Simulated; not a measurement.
# GaC2+ (triplet): correlated methods under varied settings, part 2 of 2

Gaussian basis; the settings change from run to run.

### Step 10. BCCD on ROHF/6-31G*

in.yaml reads:

```yaml
crystal:
  periodic: [false, false, false]
  atoms:
    - {symbol: C, position_ang: [0.000000, 0.000000, 1.480033]}
    - {symbol: Ga, position_ang: [0.000000, 0.000000, -1.723467]}
    - {symbol: C, position_ang: [0.000000, 0.000000, 0.243433]}
basis:
  gaussian: {orbitals: "6-31G*"}
total_charge: 1
magnetization: {spin_polarized: false, initial_magnetization: 2}
correlation: {method: bccd, electrons: outside_noble_gas, diis_vectors: 2}
output: {forces: true}
```

On the command line:

```
dft run in.yaml --threads 1 --pin off --events-out ev --progress --plain --max-ram 2393MiB
```

The program printed:

```text
Functional definition: HF
  name "HF"
  cite "Fock, Z. Phys. 61, 126 (1930) doi:10.1007/BF01340294"
  parent pbe
  exchange = exact_x
  correlation = 0
599 factors; integrals over basis functions are off by at most 8.8e-4 eV
mean field evaluation 1: about -54369.5760 eV, gradient 3.4e1 eV
mean field evaluation 2: about -54369.6457 eV, gradient 3.4e1 eV
mean field evaluation 4: about -54373.8517 eV, gradient 1.3e1 eV
mean field evaluation 8: about -54374.7341 eV, gradient 4.6e-1 eV
mean field evaluation 16: about -54374.7447 eV, gradient 1.0e-6 eV
mean field evaluation 32: about -54369.6797 eV, gradient 1.8e0 eV
mean field evaluation 64: about -54369.5912 eV, gradient 1.3e-2 eV
mean field evaluation 96: about -54362.3499 eV, gradient 2.6e1 eV
mean field evaluation 128: about -54367.6414 eV, gradient 7.8e0 eV
mean field evaluation 160: about -54373.4227 eV, gradient 6.0e-1 eV
mean field evaluation 192: about -54367.1326 eV, gradient 1.1e1 eV
mean field evaluation 224: about -54369.5911 eV, gradient 7.1e-2 eV
mean field evaluation 256: about -54369.5149 eV, gradient 1.2e0 eV
mean field evaluation 288: about -54373.2882 eV, gradient 3.3e0 eV
mean field evaluation 320: about -54374.4638 eV, gradient 1.2e0 eV
mean field evaluation 352: about -54367.0156 eV, gradient 9.1e-2 eV
mean field evaluation 384: about -54366.2306 eV, gradient 1.5e-2 eV
mean field evaluation 416: about -54374.3966 eV, gradient 2.5e0 eV
mean field evaluation 448: about -54373.4064 eV, gradient 1.1e1 eV
mean field evaluation 480: about -54374.7446 eV, gradient 1.8e-1 eV
mean field evaluation 512: about -54354.6263 eV, gradient 5.7e1 eV
mean field evaluation 544: about -54369.9111 eV, gradient 1.1e0 eV
mean field evaluation 576: about -54373.0877 eV, gradient 1.1e1 eV
mean field evaluation 608: about -54366.5970 eV, gradient 1.4e1 eV
mean field -54374.74469814 eV, -1998.2350111311 hartree, gradient 1.0e-6 eV, S^2 2.000000; 15 other end points of the search recorded, 0 dependent functions left out
mean field evaluation 640: about -54374.7101 eV, gradient 3.9e0 eV
mean field evaluation 672: about -54375.2474 eV, gradient 8.8e-4 eV
mean field evaluation 704: about -54374.6787 eV, gradient 1.5e-2 eV
mean field evaluation 736: about -54374.7767 eV, gradient 2.2e-3 eV
mean field evaluation 768: about -54375.2474 eV, gradient 5.6e-6 eV
mean field evaluation 800: about -54373.5323 eV, gradient 9.0e-3 eV
mean field evaluation 832: about -54374.7322 eV, gradient 2.0e0 eV
determinant -54374.74469814 eV, -1998.2350111311 hartree, with singles and doubles -54381.94886023 eV, -1998.4997592047 hartree
determinant -54374.48900396 eV, -1998.2256145430 hartree, with singles and doubles -54381.24580182 eV, -1998.4739222846 hartree
determinant -54373.42176920 eV, -1998.1863943890 hartree, with singles and doubles -54379.80456161 eV, -1998.4209576836 hartree
determinant -54369.70279537 eV, -1998.0497246218 hartree, with singles and doubles -54377.43827218 eV, -1998.3339981510 hartree
determinant -54369.59119874 eV, -1998.0456235210 hartree, with singles and doubles -54375.82140537 eV, -1998.2745793920 hartree
determinant -54369.54647103 eV, -1998.0439798081 hartree, with singles and doubles -54377.29086779 eV, -1998.3285811396 hartree
unrestricted determinant -54375.24739172 eV, -1998.2534847794 hartree, S^2 2.5003
16 core orbitals not correlated: weight in the atoms' cores, before any rotation towards them, 0.997 or more for the frozen orbitals, at most 0.001 for the correlated occupied ones
reference -54374.74469814 eV, -1998.2350111311 hartree; 6, 4 occupied and 43, 45 virtual orbitals, 599 factors
second order -6.69302230 eV of doubles, -0.07407268 eV of singles
cycle   1  -7.16784822 eV  change   -1.1e-1 eV  update   2.4e-2
cycle   2  -7.18877606 eV  change   -2.1e-2 eV  update   9.1e-3
cycle   3  -7.19327151 eV  change   -4.5e-3 eV  update   5.5e-3
cycle   4  -7.19106529 eV  change    2.2e-3 eV  update   2.8e-3
cycle   5  -7.19431719 eV  change   -3.3e-3 eV  update   1.6e-3
cycle   6  -7.19382410 eV  change    4.9e-4 eV  update   8.5e-4
cycle   7  -7.19414785 eV  change   -3.2e-4 eV  update   4.4e-4
cycle   8  -7.19414585 eV  change    2.0e-6 eV  update   2.7e-4
cycle   9  -7.19411716 eV  change    2.9e-5 eV  update   1.7e-4
cycle  10  -7.19405805 eV  change    5.9e-5 eV  update   1.1e-4
cycle  11  -7.19397515 eV  change    8.3e-5 eV  update   7.5e-5
cycle  12  -7.19390765 eV  change    6.8e-5 eV  update   4.8e-5
cycle  13  -7.19386441 eV  change    4.3e-5 eV  update   3.3e-5
cycle  14  -7.19382392 eV  change    4.0e-5 eV  update   2.3e-5
cycle  15  -7.19380580 eV  change    1.8e-5 eV  update   1.6e-5
cycle  16  -7.19379930 eV  change    6.5e-6 eV  update   1.1e-5
cycle  17  -7.19379637 eV  change    2.9e-6 eV  update   8.4e-6
cycle  18  -7.19379766 eV  change   -1.3e-6 eV  update   6.1e-6
cycle  19  -7.19380213 eV  change   -4.5e-6 eV  update   4.5e-6
cycle  20  -7.19380718 eV  change   -5.0e-6 eV  update   3.3e-6
cycle  21  -7.19381055 eV  change   -3.4e-6 eV  update   2.2e-6
cycle  22  -7.19381366 eV  change   -3.1e-6 eV  update   1.6e-6
cycle  23  -7.19381536 eV  change   -1.7e-6 eV  update   1.1e-6
cycle  24  -7.19381609 eV  change   -7.3e-7 eV  update   7.5e-7
cycle  25  -7.19381657 eV  change   -4.8e-7 eV  update   5.7e-7
the calculation of the forces begins
Total energy: -54381.93851472 eV, -1998.4993790139 hartree
Atom 0 at     0.000000     0.000000     1.480033 Å, force     0.000000    -0.000000    -0.991299 eV/Å
Atom 1 at     0.000000     0.000000    -1.723467 Å, force     0.000000     0.000000     1.456350 eV/Å
Atom 2 at     0.000000     0.000000     0.243433 Å, force     0.000000     0.000000    -0.465051 eV/Å
Dipole moment:    -0.000000    -0.000000    -0.454016 e Å
```

Run time: 21 s. Hardware: 1 thread of Intel Xeon Platinum 8488C, shared host; peak memory 0.3 GiB.

From the report: correlation -7.1938 eV; largest double amplitude 0.06.

### Step 11. All runs side by side

```tsv
level	correlated	functions	energy (eV)	time
MP2 on UHF/def2-SVP	valence	60	-54383.8988	7.5 s
BCCD(T) on ROHF/cc-pVDZ (relativity set)	outside noble gas	55	-54799.0557	11 s
MP2 on UHF/def2-SVP	outside noble gas	60	-54380.0389	7.5 s
HF/STO-3G		28	-53751.5769	0.15 s
MP2 on UHF/STO-3G	outside noble gas	28	-53755.9294	2.6 s
CASSCF(4,4)/cc-pVDZ (lowest root of an average)		55	-54381.8290	14 s
CISD/cc-pVDZ	valence	55	-54388.5490	17 s
CASSCF(6,6)/cc-pVDZ (excited root 1 of an average)		55	-54382.4774	16 s
BCCD on ROHF/6-31G*	outside noble gas	65	-54381.9385	21 s
```

### Step 12. What came out

What follows sums up all 2 parts.

```
quantity                      value
    runs                          9
quickest          HF/STO-3G, 0.15 s
 slowest  BCCD on ROHF/6-31G*, 21 s
```

**Reading.** Total energies in different bases, with other cores or another treatment of relativity can't be set against each other. BCCD on ROHF/6-31G* took 140 times as long as HF/STO-3G; the jobs differ in more than the method.
